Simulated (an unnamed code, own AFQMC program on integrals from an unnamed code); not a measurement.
**WSi (triplet): AFQMC on the coupled-cluster ladder at distance W1–Si2 = 4.163 Å, def2-SVP**

Aim: compute WSi (triplet) with auxiliary-field quantum Monte Carlo on the same integrals as coupled cluster, and set the energies side by side.

Method: def2-SVP, frozen cores; program: unnamed code, Gaussian basis, and an in-house AFQMC program on its integrals; all values are calculated.

The runs, in order: PBE (unrestricted); r2SCAN (unrestricted); PBE0 (unrestricted); B3LYP (unrestricted); wB97M-V (unrestricted); B2PLYP (unrestricted); CCSDT(Q) on UHF; Phaseless AFQMC, CISD trial on UHF; Phaseless AFQMC, single-determinant trial on UHF; CCSD(T) on ROHF; Phaseless AFQMC, CISD trial on ROHF.

10 further runs of the same task are left out: 2 for a known fault of the program, 8 that didn't finish.

**1. What is computed**

The geometry derives from a PBE0/def2-TZVP stationary point (not a proven minimum). One bond is set to the value named and the two fragments are kept rigid. No spin-orbit coupling is included. Elements past krypton take def2 core potentials.

2 atoms, charge 0, spin multiplicity 3.

Atoms are counted from 1 here; the program's logs count them from 0.

No contacts short enough for the rule that draws bonds.

Coordinates:

```xyz
2
SiW
W     0.00000    0.00000    0.00000
Si    0.00000    0.00000    4.16300
```

**2. PBE (unrestricted)**

Input file in.yaml:

```yaml
crystal:
  periodic: [false, false, false]
  atoms:
    - {symbol: W, position_ang: [0.000000, 0.000000, 0.000000]}
    - {symbol: Si, position_ang: [0.000000, 0.000000, 4.163000]}
basis:
  gaussian: {orbitals: def2-SVP}
magnetization: {spin_polarized: true, initial_magnetization: 2}
hamiltonian: {xc: {name: PBE}}
output: {orbitals: {seedname: orbitals}}
```

Launch:

```bash
dft run in.yaml --threads 1 --pin off --events-out ev --progress --plain --max-ram 1382MiB
```

Standard output, cut to the lines that bear on the results:

```text
Functional definition: PBE
  name "PBE"
  cite "Perdew, Burke & Ernzerhof, Phys. Rev. Lett. 77, 3865 (1996) doi:10.1103/PhysRevLett.77.3865"
  parent pbe
[...]
503 factors; their error is unknown
[...]
mean field -9689.45961915 eV, -356.0810732523 hartree, gradient 8.6e-6 eV, S^2 4.429514; 22 other end points of the search recorded, 0 dependent functions left out
reference -9689.45965296 eV, -356.0810744945 hartree; 15, 13 occupied and 35, 37 virtual orbitals, 503 factors
Total energy: -9689.45965296 eV, -356.0810744945 hartree
```

Wall time 48 s (1 thread of Arm Neoverse V2, shared host).

From the report: ⟨S²⟩ of the determinant 4.430 (pure triplet: 2.00). The determinant is far from a pure spin state, so its energy mixes those of several spin states (harmless only where they are near-degenerate, as at dissociation).

**3. r2SCAN (unrestricted)**

Changes to in.yaml since step 2:

```diff
@@ -8,3 +8,2 @@
 magnetization: {spin_polarized: true, initial_magnetization: 2}
-hamiltonian: {xc: {name: PBE}}
-output: {orbitals: {seedname: orbitals}}
+hamiltonian: {xc: {name: r2SCAN}}
```

Same command.

Standard output, cut to the lines that bear on the results:

```text
Functional definition: r2SCAN
  name "r2SCAN"
  cite "Furness, Kaplan, Ning, Perdew & Sun, J. Phys. Chem. Lett. 11, 8208 (2020) doi:10.1021/acs.jpclett.0c02405"
  cite "Furness, Kaplan, Ning, Perdew & Sun, J. Phys. Chem. Lett. 11, 9248 (2020) doi:10.1021/acs.jpclett.0c03077"
  parent r2scan
[...]
503 factors; their error is unknown
[...]
mean field -9692.92597878 eV, -356.2084596188 hartree, gradient 2.6e-6 eV, S^2 4.658792; 25 other end points of the search recorded, 0 dependent functions left out
reference -9692.92599605 eV, -356.2084602536 hartree; 15, 13 occupied and 35, 37 virtual orbitals, 503 factors
Total energy: -9692.92599605 eV, -356.2084602536 hartree
```

It took 1.8 min on 1 thread of Arm Neoverse V2, shared host.

From the report: ⟨S²⟩ of the determinant 4.659 (pure triplet: 2.00). The determinant is far from a pure spin state, so its energy mixes those of several spin states (harmless only where they are near-degenerate, as at dissociation).

**4. PBE0 (unrestricted)**

Changes to in.yaml since step 3:

```diff
@@ -8,2 +8,3 @@
 magnetization: {spin_polarized: true, initial_magnetization: 2}
-hamiltonian: {xc: {name: r2SCAN}}
+hamiltonian: {xc: {name: PBE0}}
+output: {orbitals: {seedname: orbitals}}
```

Launched as before.

Standard output, cut to the lines that bear on the results:

```text
Functional definition: PBE0
  name "PBE0"
  cite "Adamo & Barone, J. Chem. Phys. 110, 6158 (1999) doi:10.1063/1.478522"
  cite "Perdew, Burke & Ernzerhof, Phys. Rev. Lett. 77, 3865 (1996) doi:10.1103/PhysRevLett.77.3865"
  parent pbe
[...]
483 factors; integrals over basis functions are off by at most 3.1e-4 eV
[...]
mean field -9689.05965231 eV, -356.0663747419 hartree, gradient 1.5e-6 eV, S^2 4.440568; 16 other end points of the search recorded, 0 dependent functions left out
reference -9689.05967759 eV, -356.0663756708 hartree; 15, 13 occupied and 35, 37 virtual orbitals, 483 factors
Total energy: -9689.05967759 eV, -356.0663756708 hartree
```

Wall time 44 s (1 thread of Arm Neoverse V2, shared host).

From the report: ⟨S²⟩ of the determinant 4.441 (pure triplet: 2.00). The determinant is far from a pure spin state, so its energy mixes those of several spin states (harmless only where they are near-degenerate, as at dissociation).

**5. B3LYP (unrestricted)**

Changes to in.yaml since step 4:

```diff
@@ -8,3 +8,2 @@
 magnetization: {spin_polarized: true, initial_magnetization: 2}
-hamiltonian: {xc: {name: PBE0}}
-output: {orbitals: {seedname: orbitals}}
+hamiltonian: {xc: {name: B3LYP}}
```

Launched as before.

Standard output, cut to the lines that bear on the results:

```text
Functional definition: B3LYP
  name "B3LYP"
  cite "Stephens, Devlin, Chabalowski & Frisch, J. Phys. Chem. 98, 11623 (1994) doi:10.1021/j100096a001"
  cite "Becke, Phys. Rev. A 38, 3098 (1988) doi:10.1103/PhysRevA.38.3098"
  cite "Lee, Yang & Parr, Phys. Rev. B 37, 785 (1988) doi:10.1103/PhysRevB.37.785"
  cite "Vosko, Wilk & Nusair, Can. J. Phys. 58, 1200 (1980) doi:10.1139/p80-159"
[...]
483 factors; integrals over basis functions are off by at most 3.1e-4 eV
[...]
mean field -9693.81795923 eV, -356.2412392960 hartree, gradient 6.6e-6 eV, S^2 4.208895; 20 other end points of the search recorded, 0 dependent functions left out
reference -9693.81815970 eV, -356.2412466629 hartree; 15, 13 occupied and 35, 37 virtual orbitals, 483 factors
Total energy: -9693.81815970 eV, -356.2412466629 hartree
```

Run time: 57 s. Hardware: 1 thread of Arm Neoverse V2, shared host.

From the report: ⟨S²⟩ of the determinant 4.209 (pure triplet: 2.00). The determinant is far from a pure spin state, so its energy mixes those of several spin states (harmless only where they are near-degenerate, as at dissociation).

**6. wB97M-V (unrestricted)**

Changes to in.yaml since step 5:

```diff
@@ -8,2 +8,3 @@
 magnetization: {spin_polarized: true, initial_magnetization: 2}
-hamiltonian: {xc: {name: B3LYP}}
+hamiltonian: {xc: {name: wB97M-V}}
+output: {orbitals: {seedname: orbitals}}
```

The command is unchanged.

Standard output, cut to the lines that bear on the results:

```text
Functional definition: wB97M-V
  name "wB97M-V"
  cite "Mardirossian & Head-Gordon, J. Chem. Phys. 144, 214110 (2016) doi:10.1063/1.4952647"
  cite "Becke, J. Chem. Phys. 107, 8554 (1997) doi:10.1063/1.475007"
  cite "Vydrov & Van Voorhis, J. Chem. Phys. 133, 244103 (2010) doi:10.1063/1.3521275"
  # Of w^i u^j: cxij and so on, Table III.
[...]
  gx(w, u) = 1 - cx + cx01*u + cx10*w
  gss(w, u) = css00 + css04*u^4 + css10*w + css20*w^2 + css43*w^4*u^3
  gos(w, u) = cos00 + cos10*w + (cos20 + cos21*u)*w^2 + (cos60 + cos61*u)*w^6
[...]
      + integral(e_c_pw_mod_opposite_spin*gos(b97_w_opposite, b97_u_opposite)) + vv10(b, c)
483 factors; integrals over basis functions are off by at most 3.1e-4 eV
149 factors; integrals over basis functions are off by at most 7.6e-4 eV
[...]
mean field -9689.68697818 eV, -356.0894285423 hartree, gradient 3.6e-6 eV, S^2 4.062265; 12 other end points of the search recorded, 0 dependent functions left out
reference -9689.68701454 eV, -356.0894298785 hartree; 15, 13 occupied and 35, 37 virtual orbitals, 483 factors
Total energy: -9689.68701454 eV, -356.0894298785 hartree
```

It took 2.5 min on 1 thread of Arm Neoverse V2, shared host; peak memory 0.28 GiB.

From the report: ⟨S²⟩ of the determinant 4.062 (pure triplet: 2.00). The determinant is far from a pure spin state, so its energy mixes those of several spin states (harmless only where they are near-degenerate, as at dissociation).

**7. B2PLYP (unrestricted)**

Changes to in.yaml since step 6:

```diff
@@ -8,3 +8,3 @@
 magnetization: {spin_polarized: true, initial_magnetization: 2}
-hamiltonian: {xc: {name: wB97M-V}}
-output: {orbitals: {seedname: orbitals}}
+hamiltonian: {xc: {name: B2PLYP}}
+correlation: {electrons: outside_noble_gas}
```

Launched as before.

Standard output, cut to the lines that bear on the results:

```text
Functional definition: B2PLYP
  name "B2PLYP"
  cite "Grimme, J. Chem. Phys. 124, 034108 (2006) doi:10.1063/1.2148954"
  cite "Becke, Phys. Rev. A 38, 3098 (1988) doi:10.1103/PhysRevA.38.3098"
  cite "Lee, Yang & Parr, Phys. Rev. B 37, 785 (1988) doi:10.1103/PhysRevB.37.785"
[...]
483 factors; integrals over basis functions are off by at most 3.1e-4 eV
[...]
mean field -9682.63127832 eV, -355.8301363549 hartree, gradient 2.7e-9 eV, S^2 4.229326; 12 other end points of the search recorded, 0 dependent functions left out
9 core orbitals not correlated: weight in the atoms' cores, before any rotation towards them, 1.000 or more for the frozen orbitals, at most 0.000 for the correlated occupied ones
reference -9682.63140512 eV, -355.8301410149 hartree; 6, 4 occupied and 35, 37 virtual orbitals, 483 factors
second order -3.81982134 eV of doubles, -0.00000000 eV of singles
Total energy: -9683.66275688 eV, -355.8680424931 hartree
```

Wall time 45 s (1 thread of Arm Neoverse V2, shared host).

From the report: ⟨S²⟩ of the determinant 4.229 (pure triplet: 2.00). The determinant is far from a pure spin state, so its energy mixes those of several spin states (harmless only where they are near-degenerate, as at dissociation).

**8. CCSDT(Q) on UHF**

Changes to in.yaml since step 7:

```diff
@@ -8,3 +8,2 @@
 magnetization: {spin_polarized: true, initial_magnetization: 2}
-hamiltonian: {xc: {name: B2PLYP}}
-correlation: {electrons: outside_noble_gas}
+correlation: {method: ccsdt_q, electrons: outside_noble_gas}
```

The command is unchanged.

Standard output, cut to the lines that bear on the results:

```text
Functional definition: HF
  name "HF"
  cite "Fock, Z. Phys. 61, 126 (1930) doi:10.1007/BF01340294"
  parent pbe
[...]
809 factors; integrals over basis functions are off by at most 1.3e-7 eV
[...]
mean field -9662.01561678 eV, -355.0725247671 hartree, gradient 5.7e-9 eV, S^2 4.363737; 77 other end points of the search recorded, 0 dependent functions left out
determinant -9662.01561678 eV, -355.0725247671 hartree, with singles and doubles -9665.79568674 eV, -355.2114397761 hartree
determinant -9661.91613551 eV, -355.0688688979 hartree, with singles and doubles -9665.75212650 eV, -355.2098389669 hartree
determinant -9661.88923922 eV, -355.0678804775 hartree, with singles and doubles -9665.73817014 eV, -355.2093260798 hartree
determinant -9661.84081904 eV, -355.0661010689 hartree, with singles and doubles -9665.67219190 eV, -355.2069014243 hartree
[...]
determinant -9661.79675687 eV, -355.0644818138 hartree, with singles and doubles -9665.68599575 eV, -355.2074087066 hartree
determinant -9661.78560234 eV, -355.0640718924 hartree, with singles and doubles -9665.66602240 eV, -355.2066746994 hartree
determinant -9661.78012546 eV, -355.0638706210 hartree, with singles and doubles -9665.66112865 eV, -355.2064948574 hartree
9 core orbitals not correlated: weight in the atoms' cores, before any rotation towards them, 1.000 or more for the frozen orbitals, at most 0.000 for the correlated occupied ones
reference -9662.01561678 eV, -355.0725247671 hartree; 6, 4 occupied and 35, 37 virtual orbitals, 809 factors
second order -2.95616086 eV of doubles, -0.00000000 eV of singles
cycle   1  -3.49449002 eV  change   -5.4e-1 eV  update   8.0e-2
[...]
cycle  77  -3.88478517 eV  change   -1.4e-7 eV  update   7.3e-7
perturbative correction -0.01124621 eV, -0.0004132905 hartree
Total energy: -9665.91164815 eV, -355.2157012793 hartree
```

Run time: 2.8 min. Hardware: 1 thread of Arm Neoverse V2, shared host; peak memory 0.43 GiB.

From the report: ⟨S²⟩ of the determinant 4.364 (pure triplet: 2.00); correlation -3.8960 eV; T1 0.076; largest double amplitude 0.17. The determinant is far from a pure spin state, so its energy mixes those of several spin states (harmless only where they are near-degenerate, as at dissociation).

(Part 1 of 2 ends here.)
